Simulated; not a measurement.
# ZnS: properties at the relaxed cell, part 2 of 2

Aim: for ZnS, compare with the cell as listed and compute the optical spectrum.

DFT PBE, scalar-relativistic, plane waves, PAW.

### 5 The listed cell with its atoms relaxed

The COD entry's cell or inner coordinates are ideal or old and differ from later refinements, so a difference from it is no clean test against experiment.

File input.yaml:

```yaml
crystal:
  lattice:
    - [3.812, 0.0, 0.0]
    - [-1.906, 3.3012888392, 0.0]
    - [0.0, 0.0, 18.68999]
  atoms:
    - { symbol: Zn, position: [0.0, 0.0, 0.0] }
    - { symbol: Zn, position: [0.0, 0.0, 0.5] }
    - { symbol: Zn, position: [0.3333333333, 0.6666666667, 0.16667] }
    - { symbol: Zn, position: [0.6666666667, 0.3333333333, 0.66667] }
    - { symbol: Zn, position: [0.6666666667, 0.3333333333, 0.33333] }
    - { symbol: Zn, position: [0.3333333333, 0.6666666667, 0.83333] }
    - { symbol: S, position: [0.0, 0.0, 0.125] }
    - { symbol: S, position: [0.0, 0.0, 0.625] }
    - { symbol: S, position: [0.3333333333, 0.6666666667, 0.29167] }
    - { symbol: S, position: [0.6666666667, 0.3333333333, 0.79167] }
    - { symbol: S, position: [0.6666666667, 0.3333333333, 0.45833] }
    - { symbol: S, position: [0.3333333333, 0.6666666667, 0.95833] }
basis:
  ecutwfc: 420
kpoints:
  mp_grid: { grid: [12, 12, 2] }
hamiltonian:
  xc: pbe
scf:
  occupations: { method: gaussian, width: 0.02 }
output:
  forces: true
  stress: true
  eigenvalues: true
relax:
  adjacent_minimum: "off"
  f_tol: 0.01
  max_steps: 40
```

The run is started by

```bash
dft run input.yaml --threads 2 --pin off --max-ram 5120MiB --backend cpu --events-out ev --progress --plain --runs-dir out
```

Log:

```text
Warning: output.stress: scf.convergence.dr2_threshold = 1e-7 eV (the SCF's general default) is looser than the 1.2e-9 eV advised for a printed stress (1e-10 eV for each atom of the cell: 12). What an SCF threshold leaves in a stress goes as its square root, and in the free energy as the threshold itself, and one threshold admits the most on a small cell: of the crystals measured, under no hybrid functional and no lock of the moments, on runs that ended without the residual-converged pass, on stresses that held no estimate of that error, the worst erred by over 100 MPa in a component at 1e-7 eV an atom and by under 5 at 1e-10. Every solve of this run answers to scf.convergence.dr2_threshold, and the tensor of one is reported: a single SCF on the reported geometry and on this run's grids (its basis.xc_grid and basis.ecutrho_ratio typed), with scf.convergence.dr2_threshold at 1.2e-9 eV or tighter, prints it and tightens no other solve. Else set scf.convergence.dr2_threshold to 1.2e-9 eV or tighter. The threshold is an SCF's pass mark: one that does not reach it within its budget of iterations ends unconverged, or closes short of it on a stop that the run arms, and scf.convergence.dr2_threshold's page says what that costs each kind of run
Warning: RAYON_NUM_THREADS=2 ignored (pool sized by the plan → 2); use --threads N
Engine: dft, x86_64-unknown-linux-gnu
Pseudopotentials: kind: paw
Pseudopotential: Zn, paw, valence charge 12, recommended cutoff 420 eV (normal), Zn.paw
Pseudopotential: S, paw, valence charge 6, recommended cutoff 420 eV (normal), S.paw
Functional definition: PBE
  parameter kappa = 0.804
  parameter beta = 0.06672455060314922
  exchange = pbe_x(kappa = kappa, mu = beta*pi^2/3)
  correlation = pbe_c(beta = beta)
Crystal: 12 atoms, lattice volume = 235.204 Å³
Basis set: ecut = 420 eV, 4611 PW (Γ), exchange–correlation on 54×54×250 points (8 copies of the dense FFT grid, shifted against one another)
Bands: 66, of which v1, the nominal top of the filled ones, is band 54 counted from 1 (53 counted from 0)
Symmetry: 12 space group operations
Space group: P63mc (ITA 186), of the structure as read, at distance tolerance 6.2e-5 Å
k-points: 38 of 288
Non-local potential: Zn, projectors of the file, l = 0: 2, l = 1: 2, l = 2: 3, l = 3: 1
Non-local potential: S, projectors of the file, l = 0: 2, l = 1: 2, l = 2: 2
PAW form: soft (Blöchl's): semilocal exchange-correlation on the pseudo side does not see the compensation charge
PAW one-centre angular grid: Zn, 590 points (default); XC on 64 Gauss nodes
PAW one-centre angular grid: S, 110 points (default); XC on 64 Gauss nodes
Initial density: superposition of atomic densities (neutral atoms: chi_scale 0, normalization atom), corrected by the library's trained network
Initial wavefunctions: pseudopotential atomic-orbital guess
Functional: x = pbe(κ = 0.804, μ = 0.2195149727645171), c = pbe(β = 0.06672455060314922)
SCF iter   1: F=—  HF=-25336.349924 eV  |F-HF|=—  |Δ(HF+E_count)|=         —  Δρ=6.55e-4  dr2=2.08e-3  ethr=1.77e-3  ⟨swp⟩=8.9  Hψ=10719  notcnv=0  defer=13
preconditioner: auto → Resta (q_TF=auto, 2.396 Å⁻¹)  ε∞=6.6  [insulator: Δε(μ)=2.156 eV  Ē_g=10.661 eV  σ=0.020 eV  W_gap=1.00  n_scr=68 (ndim 8)  ℏωp=25.2 eV  f_vac=0.030  D(μ)=0.00/eV (n_scr^D=0)  ε∞_Penn≈6.6]
SCF iter   2: F=—  HF=-25336.351741 eV  |F-HF|=—  |Δ(HF+E_count)|=   1.82e-3  Δρ=5.08e-4  dr2=7.34e-4  ethr=1.93e-6  ⟨swp⟩=2.8  Hψ=5855  notcnv=0  defer=160
SCF iter   3: F=—  HF=-25336.351965 eV  |F-HF|=—  |Δ(HF+E_count)|=   2.24e-4  Δρ=3.83e-4  dr2=2.08e-4  ethr=6.80e-7  ⟨swp⟩=2.0  Hψ=4137  notcnv=0  defer=160
SCF iter   4: F=—  HF=-25336.351836 eV  |F-HF|=—  |Δ(HF+E_count)|=   1.29e-4  Δρ=8.29e-5  dr2=1.88e-5  ethr=1.93e-7  ⟨swp⟩=2.0  Hψ=4137  notcnv=0  defer=160
SCF iter   5: F=—  HF=-25336.351836 eV  |F-HF|=—  |Δ(HF+E_count)|=   1.74e-8  Δρ=3.16e-5  dr2=6.23e-6  ethr=1.74e-8  ⟨swp⟩=2.0  Hψ=2994  notcnv=0  defer=160
SCF iter   6: F=-25336.351837 eV  HF=-25336.351837 eV  |F-HF|=4.30e-8  |Δ(HF+E_count)|=   9.98e-7  Δρ=1.09e-5  dr2=5.30e-7  ethr=2.31e-9  ⟨swp⟩=10.4  Hψ=11646  notcnv=0
SCF 1 converged in 6 iterations: F = -25336.351837 eV  dr2 = 5.30e-7
relax step   1: F+E_penalty+E_count = -25336.35183740 eV  Δ(F+E_penalty+E_count) = +0.000e0 eV  max|allowed force component| = 2.973e-2 eV/Å  Δτ_max = 0.0000 Å  (6 SCF iters, dr2 threshold 2.50e-6 eV, accepted)
Initial density: handed on by an earlier stage of this run
Initial wavefunctions: those handed on with the density
iter 1 solved again at ethr=2.57e-8 eV; its pass at ethr=3.10e-3 eV (dr2=2.78e-5 eV) is discarded
SCF iter   1: F=—  HF=-25336.352199 eV  |F-HF|=—  |Δ(HF+E_count)|=         —  Δρ=1.37e-4  dr2=2.86e-5  ethr=2.57e-8  ⟨swp⟩=2.9  Hψ=7878  notcnv=0  defer=195
preconditioner: auto → Resta (q_TF=auto, 2.396 Å⁻¹)  ε∞=6.6  [insulator: Δε(μ)=2.162 eV  Ē_g=10.659 eV  σ=0.020 eV  W_gap=1.00  n_scr=68 (ndim 8)  ℏωp=25.2 eV  f_vac=0.030  D(μ)=0.00/eV (n_scr^D=0)  ε∞_Penn≈6.6]
SCF iter   2: F=—  HF=-25336.352010 eV  |F-HF|=—  |Δ(HF+E_count)|=   1.89e-4  Δρ=6.90e-5  dr2=8.22e-6  ethr=2.57e-8  ⟨swp⟩=2.3  Hψ=4196  notcnv=0  defer=195
SCF iter   3: F=—  HF=-25336.352009 eV  |F-HF|=—  |Δ(HF+E_count)|=   2.41e-7  Δρ=3.67e-5  dr2=2.79e-6  ethr=7.61e-9  ⟨swp⟩=2.0  Hψ=4066  notcnv=0  defer=195
SCF iter   4: F=—  HF=-25336.352008 eV  |F-HF|=—  |Δ(HF+E_count)|=   9.56e-7  Δρ=9.76e-6  dr2=5.97e-7  ethr=2.58e-9  ⟨swp⟩=2.0  Hψ=4137  notcnv=0  defer=195
SCF iter   5: F=-25336.352008 eV  HF=-25336.352008 eV  |F-HF|=2.87e-10  |Δ(HF+E_count)|=   4.27e-8  Δρ=2.45e-6  dr2=3.79e-8  ethr=9.26e-11  ⟨swp⟩=7.2  Hψ=10789  notcnv=0
SCF 2 converged in 5 iterations: F = -25336.352008 eV  dr2 = 3.79e-8
relax step   2: F+E_penalty+E_count = -25336.35200835 eV  Δ(F+E_penalty+E_count) = -1.709e-4 eV  max|allowed force component| = 8.857e-3 eV/Å  Δτ_max = 0.0024 Å  (5 SCF iters, accepted)
SCF converged after 5 iterations
Free energy (F): -25336.352008 eV
Harris-Foulkes:  -25336.352008 eV  (|F-HF|=2.87e-10)
Internal energy: -25336.352008 eV  (E = F + TS)
E sigma→0 (E₀):  -25336.352008 eV
Fermi energy:    6.956531 eV
--- Per-component energies (eV) ---
  E_band       = 37.336452
  E_kinetic    = 1431.282178
  E_local      = -12226.405921  (includes V_loc(G=0)·N_el)
  E_nonlocal   = 3856.099744
  E_hartree    = 5113.871708
  E_xc         = -1407.160369
  E_vxc        = -838.332012  (∫ρ·V_xc dr)
  E_paw        = -14570.646442  (= ΣΔE_a)
  E_vpaw       = -2413.049779  (= ΣTr[D̂ρ^β])
  E_aug_tail   = -0.002224  (compensation charges beyond the density's cutoff)
  E_ewald      = -7533.390681
  E_smearing   = -0.000000  (= −TS)
  E_closure    = 0.000000  (closes the sum)
  Σ components = -25336.352008   (vs F -25336.352008, Δ=0.00e0)
--- Forces (eV/Å), atoms counted from 1 ---
  atom   1  Zn     0.00000000    -0.00000000    -0.00168190
  atom   2  Zn     0.00000000     0.00000000    -0.00168190
  atom   3  Zn    -0.00000000     0.00000000     0.00625286
  atom   4  Zn     0.00000000    -0.00000000     0.00625286
  atom   5  Zn     0.00000000     0.00000000     0.00334092
  atom   6  Zn     0.00000000    -0.00000000     0.00334092
  atom   7  S     -0.00000000    -0.00000000     0.00581382
  atom   8  S      0.00000000     0.00000000     0.00581382
  atom   9  S      0.00000000    -0.00000000    -0.00486886
  atom  10  S      0.00000000     0.00000000    -0.00486886
  atom  11  S     -0.00000000    -0.00000000    -0.00885680
  atom  12  S      0.00000000     0.00000000    -0.00885680
  max |Σ_I F_I| component: 9.31e-8 eV/Å
--- Stress (GPa, compression-positive) ---
        2.093219      -0.000000       0.000000
       -0.000000       2.093219       0.000000
        0.000000       0.000000       2.160353
  P = ⅓ Tr σ = 2.1156 GPa (21.156 kbar)
--- Band table (eV; the first three rows and the last of 38) ---
  k-point 0: bands = ["-7.3202", "-7.1176", "-7.1112", "-6.6521", "-6.6433", "-6.3776", "-0.4905", "-0.4852", "-0.4822", "-0.4822", "-0.4760", "-0.4628", "-0.4628", "-0.4418", "-0.4418", "-0.4042", "-0.4042", "-0.3934", "-0.3934", "-0.3760", "-0.3760", "-0.3375", "-0.3285", "0.0048", "0.0048", "0.0077", "0.0077", "0.0206", "0.0206", "0.0266", "0.0266", "0.0470", "0.0470", "0.0569", "0.0569", "0.2225", "0.5357", "1.9582", "1.9698", "4.1639", "4.1831", "4.9910", "4.9910", "5.1874", "5.1874", "5.1943", "5.1943", "5.6234", "5.6234", "5.6346", "5.6346", "5.8521", "5.8755", "5.8755", "8.0375", "9.0858", "9.1329", "9.2123", "9.2418", "9.3728", "12.1644", "12.1979", "12.1979", "12.2373", "12.2980", "12.4274"]
  k-point 1: bands = ["-7.2666", "-7.2666", "-6.8915", "-6.8915", "-6.4529", "-6.4529", "-0.4879", "-0.4879", "-0.4752", "-0.4752", "-0.4752", "-0.4752", "-0.4456", "-0.4456", "-0.4235", "-0.4235", "-0.4235", "-0.4235", "-0.3815", "-0.3815", "-0.3815", "-0.3815", "-0.0904", "-0.0904", "0.0065", "0.0065", "0.0065", "0.0065", "0.0227", "0.0227", "0.0227", "0.0227", "0.0527", "0.0527", "0.0527", "0.0527", "1.0779", "1.0779", "3.0251", "3.0251", "5.0436", "5.0436", "5.0436", "5.0436", "5.2667", "5.2667", "5.4024", "5.4024", "5.4024", "5.4024", "5.8072", "5.8072", "5.8072", "5.8072", "8.5149", "8.5149", "9.1471", "9.1471", "9.4072", "9.4072", "12.1949", "12.1949", "12.2850", "12.2850", "12.2850", "12.2850"]
  k-point 2: bands = ["-7.2727", "-7.0736", "-7.0673", "-6.6182", "-6.6094", "-6.3510", "-0.4964", "-0.4908", "-0.4830", "-0.4756", "-0.4725", "-0.4521", "-0.4420", "-0.4322", "-0.4311", "-0.4059", "-0.3968", "-0.3912", "-0.3804", "-0.3738", "-0.3617", "-0.3280", "-0.3168", "-0.0047", "-0.0012", "0.0053", "0.0095", "0.0114", "0.0185", "0.0283", "0.0308", "0.0364", "0.0494", "0.0532", "0.0590", "0.2444", "0.6077", "1.9828", "1.9938", "4.0736", "4.0939", "4.6145", "4.8438", "4.8554", "4.8747", "5.0856", "5.0899", "5.3311", "5.3619", "5.4613", "5.5497", "5.5592", "5.7927", "5.8169", "8.4658", "9.3995", "9.4781", "9.5318", "9.5629", "9.7271", "11.7905", "11.8233", "12.0499", "12.3276", "12.4030", "12.4446"]
  k-point 37: bands = ["-6.1494", "-6.1494", "-6.1413", "-6.1413", "-6.1314", "-6.1314", "-0.4026", "-0.4026", "-0.3711", "-0.3711", "-0.3218", "-0.3218", "-0.2689", "-0.2689", "-0.2514", "-0.2514", "-0.2205", "-0.2205", "-0.0794", "-0.0794", "-0.0397", "-0.0397", "-0.0393", "-0.0393", "-0.0040", "-0.0040", "0.0213", "0.0213", "0.0304", "0.0304", "0.2829", "0.2829", "0.3221", "0.3221", "0.3366", "0.3366", "1.1447", "1.1447", "1.2041", "1.2041", "1.3741", "1.3741", "2.4867", "2.4867", "2.8462", "2.8462", "3.1882", "3.1882", "3.9701", "3.9701", "4.1696", "4.1696", "4.3164", "4.3164", "10.5430", "10.5430", "10.6223", "10.6223", "10.7439", "10.7439", "11.9386", "11.9386", "12.2744", "12.2744", "12.7262", "12.7262"]
--- Relaxed structure (2 steps of the walk, 2 accepted, 0 SCFs on fresh bases) ---
  F+E_penalty+E_count = -25336.35200835 eV   max|allowed force component| = 8.857e-3 eV/Å
  atoms:
    - { symbol: Zn, position: [4.6158872506845726e-36, 2.045906810283179e-35, 9.595339738895501e-6] }
    - { symbol: Zn, position: [3.1179949127491666e-35, 3.990531105205805e-35, 0.500009595339739] }
    - { symbol: Zn, position: [0.33333333333333326, 0.6666666666666665, 0.1667492005540733] }
    - { symbol: Zn, position: [0.6666666666666666, 0.33333333333333326, 0.6667492005540734] }
    - { symbol: Zn, position: [0.6666666666666666, 0.33333333333333326, 0.33325814671784976] }
    - { symbol: Zn, position: [0.33333333333333326, 0.6666666666666665, 0.8332581467178497] }
    - { symbol: S, position: [-7.668123093325291e-35, 1.0128251536055306e-36, 0.12510582602493658] }
    - { symbol: S, position: [5.075395117833897e-35, -1.3571857058314163e-35, 0.6251058260249366] }
    - { symbol: S, position: [0.33333333333333326, 0.6666666666666665, 0.2916747260733009] }
    - { symbol: S, position: [0.6666666666666666, 0.33333333333333326, 0.7916747260733009] }
    - { symbol: S, position: [0.6666666666666666, 0.33333333333333326, 0.4582025052901007] }
    - { symbol: S, position: [0.33333333333333326, 0.6666666666666665, 0.9582025052901006] }
```

It took 90 s on 2 threads of Intel Xeon at 2.50GHz (Skylake/Cascade Lake), shared host; peak memory 0.79 GiB.

Step by step:

| step | energy from step 1 (eV/cell) | largest force component (eV/Å) |
| --- | --- | --- |
| 1 | 0.0000 | 0.0297 |
| 2 | -0.0002 | 0.0089 |

Step 1 is the start.

### 6 Dielectric function, independent particles

File input.yaml:

```yaml
crystal:
  lattice:
    - [3.8470247804, 0.0, 0.0]
    - [-1.9235123902, 3.3316211888, 0.0]
    - [0.0, 0.0, 18.873145929]
  atoms:
    - { symbol: Zn, position: [0.0, 0.0, 2.97395e-05] }
    - { symbol: Zn, position: [0.0, 0.0, 0.5000297395] }
    - { symbol: Zn, position: [0.3333333333, 0.6666666667, 0.1667881137] }
    - { symbol: Zn, position: [0.6666666667, 0.3333333333, 0.6667881137] }
    - { symbol: Zn, position: [0.6666666667, 0.3333333333, 0.3332709664] }
    - { symbol: Zn, position: [0.3333333333, 0.6666666667, 0.8332709664] }
    - { symbol: S, position: [0.0, 0.0, 0.1251143272] }
    - { symbol: S, position: [0.0, 0.0, 0.6251143272] }
    - { symbol: S, position: [0.3333333333, 0.6666666667, 0.2916430245] }
    - { symbol: S, position: [0.6666666667, 0.3333333333, 0.7916430245] }
    - { symbol: S, position: [0.6666666667, 0.3333333333, 0.4581538287] }
    - { symbol: S, position: [0.3333333333, 0.6666666667, 0.9581538287] }
basis:
  ecutwfc: 420
kpoints:
  mp_grid: { grid: [12, 12, 2] }
hamiltonian:
  xc: pbe
scf:
  occupations: { method: gaussian, width: 0.02 }
  n_extra_bands: 48
output:
  forces: false
  stress: false
  eigenvalues: true
  optics: { e_range: [0, 14], sigma: 0.1, nscf_kmesh: { grid: [18, 18, 3] } }
checkpoint:
  read: start.run
  write: ck
  compress: false
  write_wavefunctions: false
  write_every: 100000
```

The run is started by

```bash
dft run input.yaml --threads 2 --pin off --max-ram 5120MiB --backend cpu --events-out ev --progress --plain --runs-dir out
```

Log:

```text
Warning: checkpoint.read: basis.xc_grid differs: saved 2, current 1 (points along each axis for each point of the dense box; where the key is left out runs that use forces, runs that use the stress, dielectric runs by a finite field, finite-displacement phonons, runs of phonons.displacement_patterns under a GGA or a meta-GGA, phonons by method: dfpt, dielectric runs by the response, runs on support functions, runs on PAW files under a meta-GGA or a hybrid on one, runs at kind: all_electron or under a hybrid on a GGA, runs under a text's formulas of a gradient, and runs on PAW files that evaluate rPW86 or Becke's exchange or LYP's correlation can take a finer level, which can go by the root key accuracy; a number is taken as typed: the saved number, typed, holds this deck to the state's level, where the deck is accepted there); the SCF iterates at this deck's level from the saved density; a trajectory continued from that state goes on on another energy surface; basis.xc_grid: 2, typed and accepted, keeps it on the saved one
Warning: RAYON_NUM_THREADS=2 ignored (pool sized by the plan → 2); use --threads N
scf.n_extra_bands = 48 over 54 filled bands (N_el = 108.0): the run solves 102 bands
[... 9 set-up lines as earlier in the session ...]
Crystal: 12 atoms, lattice volume = 241.894 Å³
Basis set: ecut = 420 eV, 4683 PW (Γ)
Bands: 102, of which v1, the nominal top of the filled ones, is band 54 counted from 1 (53 counted from 0)
[... 2 set-up lines as earlier in the session ...]
k-points: 38 of 288
[... 5 set-up lines as earlier in the session ...]
Initial density: read from a saved state, or passed on in memory by an earlier SCF of this step, an earlier step, the calling program or the single point that the run made first
[... 2 set-up lines as earlier in the session ...]
iter 1 solved again at ethr=1.97e-7 eV; its pass at ethr=3.10e-3 eV (dr2=2.12e-4 eV) is discarded
SCF iter   1: F=—  HF=-25336.396012 eV  |F-HF|=—  |Δ(HF+E_count)|=         —  Δρ=7.71e-6  dr2=9.01e-8  ethr=1.97e-7  ⟨swp⟩=6.5  Hψ=30854  notcnv=0  defer=3
eigensolver tolerance schedule: the retry pair's looser diagonalisation over-reported the residual by 2356.38 of it (diagonalisation noise at 0.18 of the residual, at the tolerance the schedule requests for it); recorded, not acted on — ethr = c·dr2/N_el stays at c = 1.0e-1
preconditioner: auto → Resta (q_TF=auto, 2.385 Å⁻¹)  ε∞=3.6  [insulator: Δε(μ)=2.038 eV  Ē_g=15.418 eV  σ=0.020 eV  W_gap=1.00  n_scr=68 (ndim 8)  ℏωp=24.8 eV  f_vac=0.034  D(μ)=0.00/eV (n_scr^D=0)  ε∞_Penn≈3.6]
SCF iter   2: F=—  HF=-25336.396112 eV  |F-HF|=—  |Δ(HF+E_count)|=   9.99e-5  Δρ=3.73e-6  dr2=2.61e-8  ethr=8.34e-11  ⟨swp⟩=2.4  Hψ=6050  notcnv=0  defer=2
SCF iter   3: F=—  HF=-25336.396112 eV  |F-HF|=—  |Δ(HF+E_count)|=   3.86e-9  Δρ=1.54e-6  dr2=7.30e-9  ethr=2.42e-11  ⟨swp⟩=2.0  Hψ=5045  notcnv=0  defer=2
SCF iter   4: F=—  HF=-25336.396112 eV  |F-HF|=—  |Δ(HF+E_count)|=   1.18e-8  Δρ=3.47e-7  dr2=5.38e-10  ethr=6.76e-12  ⟨swp⟩=2.2  Hψ=5532  notcnv=0  defer=2
SCF iter   5: F=—  HF=-25336.396112 eV  |F-HF|=—  |Δ(HF+E_count)|=   1.03e-9  Δρ=1.82e-7  dr2=4.99e-11  ethr=1.00e-12  ⟨swp⟩=2.1  Hψ=5514  notcnv=0  defer=2
SCF iter   6: F=—  HF=-25336.396112 eV  |F-HF|=—  |Δ(HF+E_count)|=  1.82e-11  Δρ=7.53e-8  dr2=8.28e-12  ethr=1.00e-12  ⟨swp⟩=5.1  Hψ=10170  notcnv=0
SCF iter   7: F=-25336.396112 eV  HF=-25336.396112 eV  |F-HF|=1.46e-11  |Δ(HF+E_count)|=  3.64e-12  Δρ=2.04e-8  dr2=9.92e-13  ethr=1.00e-12  ⟨swp⟩=3.0  Hψ=7355  notcnv=0
SCF 1 converged in 7 iterations: F = -25336.396112 eV  dr2 = 9.92e-13
NSCF: frozen V_eff on 74 k-points
Optics k sum: 0 of 74 k-points
[...]
```

It took 14 min on 2 threads of Intel Xeon at 2.50GHz (Skylake/Cascade Lake), shared host.

start.run is the saved state of the run that this one goes on from.

The run hit its time limit, so its numbers aren't used.

### 7 Outcome

What follows sums up all 2 parts.

| quantity | value |
| --- | --- |
| listed cell | 3.7 meV/atom above the relaxed cell, 2.1 GPa, gap 2.16 eV |
| listed cell, atoms relaxed | 3.7 meV/atom above the relaxed cell, 2.1 GPa, gap 2.16 eV |
| step 3, run with mp_grid.grid [1, 1, 1] (against step 2) | converged, 10 SCF cycles; not a sound result |

What this shows: Held at the listed cell, the crystal is under 2.1 GPa and lies 3.7 meV/atom higher.

The gaps are Kohn-Sham values of a semilocal functional, not quasiparticle or optical gaps. Such gaps usually fall short of the measured ones.
